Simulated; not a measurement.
# RbTi4: one candidate of a structure search, part 3 of 4

The task: take a trial cell of RbTi4 to zero force and stress.

DFT PBE, scalar-relativistic, plane waves, PAW. The steps go on from the part before.

## (4) Spin check on a coarse mesh

File input.yaml:

```yaml
crystal:
  lattice:
    - [4.384251815, -4.628580633, 0.0]
    - [4.384251815, 4.628580633, 0.0]
    - [0.0, 0.0, 3.5734587211]
  atoms:
    - { symbol: Rb, position: [0.5, 0.5, 0.5] }
    - { symbol: Ti, position: [0.8535217957, 0.1464782043, 0.5], spin: 1.0 }
    - { symbol: Ti, position: [0.1523634857, 0.1523634857, 0.0], spin: 1.0 }
    - { symbol: Ti, position: [0.8476365143, 0.8476365143, 0.0], spin: 1.0 }
    - { symbol: Ti, position: [0.1464782043, 0.8535217957, 0.5], spin: 1.0 }
basis:
  ecutwfc: 420
kpoints:
  mp_grid: { grid: [4, 4, 6] }
hamiltonian:
  xc: pbe
scf:
  occupations: { method: gaussian, width: 0.1 }
  lower_state_search: "off"
output:
  forces: true
  stress: true
  eigenvalues: true
  populations: true
magnetization:
  spin_polarized: true
```

On the command line:

```console
$ dft run input.yaml --threads 1 --pin off --max-ram 2560MiB --backend cpu --events-out ev --progress --plain --runs-dir out
```

Output, shortened:

```text
[...]
SCF converged after 20 iterations
Magnetization: 1.5485 μB (29.2743 up, 27.7257 down)
Absolute magnetization: 1.6727 μB (∫|ρ↑−ρ↓|, with the PAW one-centre terms)
Spin contamination: 0.0397 ħ² per cell (⟨S²⟩ above its minimum at these occupations)
[...]
        0.000000       0.901426       0.000000
        0.000000       0.000000      -0.359562
  P = ⅓ Tr σ = 0.4365 GPa (4.365 kbar)
--- Band table (eV; the first three rows and the last of 56) ---
[...]
--- Löwdin populations: 5 sites ---
  site symbol       q [e]    m [muB]
     0     Rb      8.6648    -0.0059
     1     Ti     11.9111     0.3849
     2     Ti     11.9314     0.3913
     3     Ti     11.9314     0.3913
     4     Ti     11.9111     0.3849
  spilling = 0.011408 (of n_electrons = 57.000000)
```

Wall time 39 s (1 thread of Intel Xeon at 2.70GHz, shared host); peak memory 0.55 GiB.

Site by site:

| atom | moment in the atom's sphere (μB) | Löwdin electrons |
| --- | --- | --- |
| Rb1 | -0.01 | 8.66 |
| Ti2 | 0.31 | 11.91 |
| Ti3 | 0.31 | 11.93 |
| Ti4 | 0.31 | 11.93 |
| Ti5 | 0.31 | 11.91 |

The Löwdin counts miss 0.65 of the 57 electrons, which the atomic orbitals do not span, so they are no charges.

The same cell is solved with trial moments on Ti. The largest site moment that stays is 0.31 μB and the cell's total 1.55 μB. The workflow keeps spin only above 0.25 μB on a site, so spin is kept from here on.

## (5) Full relaxation

The end of the coarse run is made exact in the group found at a tolerance of 0.06 Å and reduced to its primitive cell.

File input.yaml:

```yaml
crystal:
  lattice:
    - [4.384251815, -4.628580633, 0.0]
    - [4.384251815, 4.628580633, 0.0]
    - [0.0, 0.0, 3.5734587211]
  atoms:
    - { symbol: Rb, position: [0.5, 0.5, 0.5] }
    - { symbol: Ti, position: [0.8535217957, 0.1464782043, 0.5], spin: 0.34 }
    - { symbol: Ti, position: [0.1523634857, 0.1523634857, 0.0], spin: 0.34 }
    - { symbol: Ti, position: [0.8476365143, 0.8476365143, 0.0], spin: 0.34 }
    - { symbol: Ti, position: [0.1464782043, 0.8535217957, 0.5], spin: 0.34 }
basis:
  ecutwfc: 420
kpoints:
  mp_grid: { grid: [6, 6, 10] }
hamiltonian:
  xc: pbe
scf:
  occupations: { method: gaussian, width: 0.1 }
output:
  forces: true
  stress: true
  eigenvalues: true
  populations: true
magnetization:
  spin_polarized: true
relax:
  adjacent_minimum: "off"
  f_tol: 0.01
  max_steps: 80
  cell: { stress_tol: 0.05 }
```

On the command line:

```console
$ dft run input.yaml --threads 1 --pin off --max-ram 2560MiB --backend cpu --events-out ev --progress --plain --runs-dir out
```

Output:

```text
Warning: RAYON_NUM_THREADS=1 ignored (pool sized by the plan → 1); use --threads N
[... 9 set-up lines as earlier in the session ...]
Crystal: 5 atoms, lattice volume = 145.031 Å³
Basis set: ecut = 420 eV, 2807 PW (Γ), exchange–correlation on 90×90×48 points (8 copies of the dense FFT grid, shifted against one another)
Bands: 36, of which v1, the nominal top of the filled ones, is band 29 counted from 1 (28 counted from 0)
[... 1 set-up line as earlier in the session ...]
Space group: Cmmm (ITA 65), of the structure as read, at distance tolerance 5.3e-5 Å
Magnetic group: BNS 65.481 (UNI 579), of the structure as read, at distance tolerance 5.3e-5 Å
k-points: 78 of 360
[... 5 set-up lines as earlier in the session ...]
Initial density: superposition of atomic densities (chi_scale 0.1, normalization cell, long waves kept (reshape's long-wave potential 0.00 eV rms))
Starting moments: Σ|m| = 1.36 μB on 4 of 5 sites
[... 2 set-up lines as earlier in the session ...]
SCF iter   1: F=—  HF=-13262.781507 eV  |F-HF|=—  |Δ(HF+E_count)|=         —  Δρ=2.61e-2 (↑2.61e-2 ↓2.36e-2)  dr2=1.40e1  dr2_m=5.55e-2  M=0.925 μB ∫|m|=0.978 μB  β_m=0.30  ethr=3.10e-3  ⟨swp⟩=6.1  Hψ=23203  notcnv=0
Mixer restart at iter 1: flushing history
preconditioner: auto → Kerker (q_TF=auto, 2.335 Å⁻¹)  [metal: Δε(μ)=0.004 eV  Ē_g=5.694 eV  σ=0.100 eV  W_gap=0.03  n_scr=38 (ndim 8)  ℏωp=14.8 eV  f_vac=0.000  D(μ)=5.41/eV (n_scr^D=38)]
spin=Collinear: Kerker preconditioning applied to the charge; magnetization (m = ρ↑ − ρ↓) channel mixes plain (no charge-response kernel on spin).
SCF iter   2: F=—  HF=-13262.135485 eV  |F-HF|=—  |Δ(HF+E_count)|=   6.46e-1  Δρ=1.97e-2 (↑1.97e-2 ↓1.89e-2)  dr2=1.01e1  dr2_m=2.94e-2  M=0.899 μB ∫|m|=0.958 μB  β_m=0.60  ethr=3.10e-3  ⟨swp⟩=2.0  Hψ=9121  notcnv=0  defer=211
SCF iter   3: F=—  HF=-13260.488647 eV  |F-HF|=—  |Δ(HF+E_count)|=    1.65e0  Δρ=5.13e-3 (↑5.13e-3 ↓4.57e-3)  dr2=4.56e-1  dr2_m=8.17e-4  M=0.805 μB ∫|m|=0.899 μB  β_m=0.62  ethr=3.10e-3  ⟨swp⟩=4.4  Hψ=13511  notcnv=0  defer=200
SCF iter   4: F=—  HF=-13260.486365 eV  |F-HF|=—  |Δ(HF+E_count)|=   2.28e-3  Δρ=3.22e-3 (↑3.13e-3 ↓3.22e-3)  dr2=9.39e-2  dr2_m=7.18e-4  M=0.852 μB ∫|m|=0.942 μB  β_m=0.81  ethr=8.00e-4  ⟨swp⟩=3.5  Hψ=10036  notcnv=0  defer=191
SCF iter   5: F=—  HF=-13260.581484 eV  |F-HF|=—  |Δ(HF+E_count)|=         —  Δρ=3.58e-3 (↑3.37e-3 ↓3.58e-3)  dr2=7.84e-2  dr2_m=3.36e-3  M=1.017 μB ∫|m|=1.102 μB  β_m=0.81  ethr=1.65e-4  ⟨swp⟩=2.9  Hψ=10224  notcnv=0  defer=191
Mixer restart at iter 5: flushing history
SCF iter   6: F=—  HF=-13260.578437 eV  |F-HF|=—  |Δ(HF+E_count)|=   3.05e-3  Δρ=4.12e-3 (↑4.12e-3 ↓3.67e-3)  dr2=9.27e-2  dr2_m=4.24e-3  M=1.160 μB ∫|m|=1.243 μB  β_m=0.64  ethr=1.37e-4  ⟨swp⟩=3.2  Hψ=11075  notcnv=0  defer=192
SCF iter   7: F=—  HF=-13260.613915 eV  |F-HF|=—  |Δ(HF+E_count)|=   3.55e-2  Δρ=1.82e-3 (↑1.15e-3 ↓1.82e-3)  dr2=5.19e-3  dr2_m=2.38e-3  M=1.172 μB ∫|m|=1.260 μB  β_m=0.38  ethr=1.37e-4  ⟨swp⟩=2.4  Hψ=8262  notcnv=0  defer=191
SCF iter   8: F=—  HF=-13260.615814 eV  |F-HF|=—  |Δ(HF+E_count)|=   1.90e-3  Δρ=1.12e-3 (↑8.72e-4 ↓1.12e-3)  dr2=1.25e-3  dr2_m=1.19e-3  M=1.268 μB ∫|m|=1.363 μB  β_m=0.91  ethr=9.10e-6  ⟨swp⟩=2.1  Hψ=7610  notcnv=0  defer=191
SCF iter   9: F=—  HF=-13260.616873 eV  |F-HF|=—  |Δ(HF+E_count)|=   1.06e-3  Δρ=1.98e-4 (↑1.98e-4 ↓1.63e-4)  dr2=1.65e-4  dr2_m=5.03e-6  M=1.398 μB ∫|m|=1.508 μB  β_m=0.85  ethr=2.19e-6  ⟨swp⟩=2.3  Hψ=10447  notcnv=0  defer=190
SCF iter  10: F=—  HF=-13260.616947 eV  |F-HF|=—  |Δ(HF+E_count)|=   7.35e-5  Δρ=7.24e-5 (↑7.09e-5 ↓7.24e-5)  dr2=2.54e-5  dr2_m=2.23e-6  M=1.402 μB ∫|m|=1.513 μB  β_m=0.87  ethr=2.90e-7  ⟨swp⟩=2.1  Hψ=9949  notcnv=0  defer=183
SCF iter  11: F=—  HF=-13260.616955 eV  |F-HF|=—  |Δ(HF+E_count)|=   8.27e-6  Δρ=4.93e-5 (↑2.43e-5 ↓4.93e-5)  dr2=7.26e-6  dr2_m=1.22e-6  M=1.400 μB ∫|m|=1.511 μB  β_m=0.91  ethr=4.46e-8  ⟨swp⟩=2.0  Hψ=9605  notcnv=0  defer=183
SCF iter  12: F=—  HF=-13260.616956 eV  |F-HF|=—  |Δ(HF+E_count)|=   1.39e-6  Δρ=1.10e-5 (↑9.65e-6 ↓1.10e-5)  dr2=7.47e-7  dr2_m=4.60e-8  M=1.403 μB ∫|m|=1.516 μB  β_m=0.96  ethr=1.27e-8  ⟨swp⟩=3.0  Hψ=10741  notcnv=0  defer=183
SCF iter  13: F=—  HF=-13260.616957 eV  |F-HF|=—  |Δ(HF+E_count)|=   2.12e-7  Δρ=5.11e-6 (↑5.11e-6 ↓2.28e-6)  dr2=8.95e-8  dr2_m=7.66e-9  M=1.402 μB ∫|m|=1.515 μB  β_m=0.98  ethr=1.31e-9  ⟨swp⟩=2.0  Hψ=7100  notcnv=0  defer=183
SCF iter  14: F=—  HF=-13260.616957 eV  |F-HF|=—  |Δ(HF+E_count)|=   4.23e-8  Δρ=1.82e-6 (↑1.82e-6 ↓7.87e-7)  dr2=1.12e-8  dr2_m=8.46e-10  M=1.402 μB ∫|m|=1.515 μB  β_m=0.99  ethr=1.57e-10  ⟨swp⟩=2.0  Hψ=7025  notcnv=0  defer=183
iter 15 did not close the SCF: its close was put off until two iterations running show no level that it waits for move by more than its bar (scf_convergence_deferred on its scf_iter line)
SCF iter  15: F=-13260.616957 eV  HF=-13260.616957 eV  |F-HF|=5.59e-9  |Δ(HF+E_count)|=   3.51e-9  Δρ=8.96e-7 (↑7.66e-7 ↓8.96e-7)  dr2=6.13e-9  dr2_m=2.92e-11  M=1.402 μB ∫|m|=1.516 μB  β_m=0.88  ethr=1.97e-11  ⟨swp⟩=11.1  Hψ=24443  notcnv=0
iter 16 did not close the SCF: its close was put off until two iterations running show no level that it waits for move by more than its bar (scf_convergence_deferred on its scf_iter line)
SCF iter  16: F=-13260.616957 eV  HF=-13260.616957 eV  |F-HF|=2.66e-10  |Δ(HF+E_count)|=  4.49e-10  Δρ=2.69e-7 (↑1.36e-7 ↓2.69e-7)  dr2=4.27e-10  dr2_m=1.28e-11  M=1.402 μB ∫|m|=1.516 μB  β_m=0.94  ethr=1.08e-11  ⟨swp⟩=1.1  Hψ=12558  notcnv=0
SCF iter  17: F=-13260.616957 eV  HF=-13260.616957 eV  |F-HF|=5.82e-11  |Δ(HF+E_count)|=  4.73e-11  Δρ=1.03e-7 (↑1.03e-7 ↓6.96e-8)  dr2=7.68e-11  dr2_m=9.00e-13  M=1.402 μB ∫|m|=1.516 μB  ethr=1.00e-12  ⟨swp⟩=1.0  Hψ=13232  notcnv=0
SCF 1 converged in 17 iterations: F = -13260.616957 eV  dr2 = 7.68e-11
relax step   1: F+E_penalty+E_count = -13260.61695659 eV  Δ(F+E_penalty+E_count) = +0.000e0 eV  max|allowed force component| = 2.124e-1 eV/Å  Δτ_max = 0.0000 Å  P = +0.432 GPa  Ω = 145.031 Å³  (17 SCF iters, dr2 threshold 1.00e-7 eV, accepted)
[... 19 lines left out ...]
relax step   2: F+E_penalty+E_count = -13260.63015587 eV  Δ(F+E_penalty+E_count) = -1.320e-2 eV  max|allowed force component| = 4.947e-2 eV/Å  Δτ_max = 0.0183 Å  P = -0.111 GPa  Ω = 145.084 Å³  energy of the carried Pulay correction = -3.006e-6 eV  (9 SCF iters, dr2 threshold 5.00e-7 eV, accepted)
[... 15 lines left out ...]
relax step   3: F+E_penalty+E_count = -13260.63262548 eV  Δ(F+E_penalty+E_count) = -2.470e-3 eV  max|allowed force component| = 4.552e-2 eV/Å  Δτ_max = 0.0026 Å  P = +0.015 GPa  Ω = 145.086 Å³  energy of the carried Pulay correction = -3.083e-6 eV  (8 SCF iters, dr2 threshold 4.91e-7 eV, accepted)
[... 14 lines left out ...]
relax step   4: F+E_penalty+E_count = -13260.63500683 eV  Δ(F+E_penalty+E_count) = -2.381e-3 eV  max|allowed force component| = 4.640e-2 eV/Å  Δτ_max = 0.0120 Å  P = -0.061 GPa  Ω = 147.433 Å³  energy of the carried Pulay correction = -1.351e-4 eV  (8 SCF iters, dr2 threshold 1.30e-7 eV, accepted)
[... 15 lines left out ...]
relax step   5: F+E_penalty+E_count = -13260.63613057 eV  Δ(F+E_penalty+E_count) = -1.124e-3 eV  max|allowed force component| = 9.602e-3 eV/Å  Δτ_max = 0.0182 Å  P = +0.015 GPa  Ω = 149.644 Å³  energy of the carried Pulay correction = -2.574e-4 eV  (9 SCF iters, dr2 threshold 1.35e-7 eV, accepted)
[... 14 lines left out ...]
relax step   6: F+E_penalty+E_count = -13260.63638296 eV  Δ(F+E_penalty+E_count) = -2.524e-4 eV  max|allowed force component| = 9.428e-3 eV/Å  Δτ_max = 0.0000 Å  P = +0.018 GPa  Ω = 149.644 Å³  stress off target by 3.24e-2 GPa  SCF on the basis re-selected at this cell (its energy is not comparable with the rows above)  (9 SCF iters)
basis re-selected at this cell: Δ(F+E_penalty+E_count) = -2.524e-4 eV, ΔP = +0.003 GPa vs the last step (what re-selecting the basis moved, of the pressure what is left beyond the Pulay correction that the steps carried, after the strain that the cell walked since its last selection, with what the two solves' SCF thresholds leave and, on support functions, any second-order correction that the steps lacked; it is no measure of the basis error at this ecutwfc). This SCF's stress stands 3.24e-2 GPa from its target on what of the cell is left free (relax.cell.stress_tol is 5.00e-2 GPa) and its largest allowed force component is 9.43e-3 eV/Å (relax.f_tol is 1.00e-2 eV/Å): within both
SCF converged after 9 iterations
Magnetization: 1.5002 μB (29.2501 up, 27.7499 down)
Absolute magnetization: 1.6476 μB (∫|ρ↑−ρ↓|, with the PAW one-centre terms)
Spin contamination: 0.0414 ħ² per cell (⟨S²⟩ above its minimum at these occupations)
Per-site moments (μB) at R_I (Å): [(-0.008268636570962709, 1.386976308780424), (0.3170156979966345, 1.0770582809143452), (0.28715350279221574, 1.0770582809143452), (0.2871535027922158, 1.0770582809143454), (0.3170156979966342, 1.0770582809143452)]
Free energy (F): -13260.636383 eV
Harris-Foulkes:  -13260.636383 eV  (|F-HF|=9.09e-12)
Internal energy: -13260.609822 eV  (E = F + TS)
E sigma→0 (E₀):  -13260.623103 eV
Entropy (-TS):   -0.026561 eV (-5.312 meV/atom)
Fermi energy:    7.183810 eV
--- Per-component energies (eV) ---
  E_band       = -985.635787
  E_kinetic    = 1282.795827
  E_local      = -6716.092053  (includes V_loc(G=0)·N_el)
  E_nonlocal   = 214.744651
  E_hartree    = 2789.780812
  E_xc         = -516.195182
  E_vxc        = -618.950127  (∫ρ·V_xc dr)
  E_paw        = -6812.815566  (= ΣΔE_a)
  E_vpaw       = -727.696485  (= ΣTr[D̂ρ^β])
  E_aug_tail   = 0.000473  (compensation charges beyond the density's cutoff)
  E_ewald      = -3502.828785
  E_smearing   = -0.026561  (= −TS)
  E_closure    = 0.000000  (closes the sum)
  Σ components = -13260.636383   (vs F -13260.636383, Δ=0.00e0)
--- Forces (eV/Å), atoms counted from 1 ---
  atom   1  Rb    -0.00000000     0.00000000     0.00000000
  atom   2  Ti     0.00000000    -0.00090070     0.00000000
  atom   3  Ti     0.00942818     0.00000000     0.00000000
  atom   4  Ti    -0.00942818     0.00000000     0.00000000
  atom   5  Ti     0.00000000     0.00090070     0.00000000
  max |Σ_I F_I| component: 1.73e-18 eV/Å
--- Stress (GPa, compression-positive) ---
       -0.001910       0.000000       0.000000
        0.000000       0.023591       0.000000
        0.000000       0.000000       0.032405
  P = ⅓ Tr σ = 0.0180 GPa (0.180 kbar)
--- Band table (eV; the first three rows and the last of 156) ---
  k-point 0 ↑: bands = ["-49.6593", "-49.5227", "-49.4425", "-49.3823", "-26.1952", "-26.1332", "-26.1067", "-25.9895", "-25.9670", "-25.7681", "-25.7115", "-25.6380", "-25.5790", "-25.5758", "-25.5075", "-25.4331", "-21.4933", "-5.6901", "-5.5985", "-5.0979", "2.8349", "5.0810", "5.0860", "5.4649", "5.9301", "6.3180", "6.4181", "6.7335", "7.1495", "7.6739", "7.7108", "7.7864", "7.9447", "8.0449", "8.6051", "8.6290"]
[... 3 lines left out ...]
--- Relaxed structure (5 steps of the walk, 5 accepted, 1 SCFs on fresh bases) ---
  F+E_penalty+E_count = -13260.63638296 eV   max|allowed force component| = 9.428e-3 eV/Å   (the final SCF, on the basis selected at the relaxed cell)
  cell:  # Å, volume = 149.6442 Å³
    - [4.517344938519899, -4.755530454931688, 0.0]
    - [4.517344938519899, 4.755530454931688, 0.0]
    - [0.0, 0.0, 3.482953402223948]
  atoms:
    - { symbol: Rb, position: [0.5, 0.5, 0.5] }
    - { symbol: Ti, position: [0.8535217407426912, 0.14647825925730878, 0.5] }
    - { symbol: Ti, position: [0.15030032210065714, 0.15030032210065714, 0.0] }
    - { symbol: Ti, position: [0.8496996778993428, 0.8496996778993428, 0.0] }
    - { symbol: Ti, position: [0.14647825925730878, 0.8535217407426912, 0.5] }
--- Löwdin populations: 5 sites ---
  site symbol       q [e]    m [muB]
     0     Rb      8.6713    -0.0109
     1     Ti     11.9150     0.3992
     2     Ti     11.9309     0.3563
     3     Ti     11.9309     0.3563
     4     Ti     11.9150     0.3992
  spilling = 0.011173 (of n_electrons = 57.000000)
```

Run time: 8.1 min. Hardware: 1 thread of Intel Xeon at 2.70GHz, shared host; peak memory 0.87 GiB.

Step by step:

```
step  E - E(step 1) (eV/cell)  largest force component (eV/Å)  pressure (GPa)  volume (Å³)
   1                   0.0000                          0.2124            0.43       145.03
   2                  -0.0132                          0.0495           -0.11       145.08
   3                  -0.0157                          0.0455            0.01       145.09
   4                  -0.0181                          0.0464           -0.06       147.43
   5                  -0.0192                          0.0096            0.02       149.64
   6                  -0.0194                          0.0094            0.02       149.64
```

Step 1 is the start. Step 6 repeats the geometry before it on a plane-wave basis chosen anew for that cell, so its energy need not be comparable with the rows above.

Lengths and angles in the start's conventional setting:

|  | before | after | change |
| --- | --- | --- | --- |
| a (Å) | 8.769 | 9.035 | +3.0 % |
| b (Å) | 9.257 | 9.511 | +2.7 % |
| c (Å) | 3.573 | 3.483 | -2.5 % |
| volume (Å³/atom) | 29.01 | 29.93 | +3.2 % |
| shortest distance (Å) | 2.611 | 2.611 | 0.0 % |
| space group (0.01 Å) | Cmmm | Cmmm | same |

Forces and stress were held to the start's 8 operations: a distortion of lower symmetry was not tested.

Per atom:

| atom | moment in the atom's sphere (μB) | Löwdin electrons |
| --- | --- | --- |
| Rb1 | -0.01 | 8.67 |
| Ti2 | 0.32 | 11.91 |
| Ti3 | 0.29 | 11.93 |
| Ti4 | 0.29 | 11.93 |
| Ti5 | 0.32 | 11.91 |

The Löwdin counts miss 0.64 of the 57 electrons, which the atomic orbitals do not span, so they are no charges.

[end of part 3 of 4]
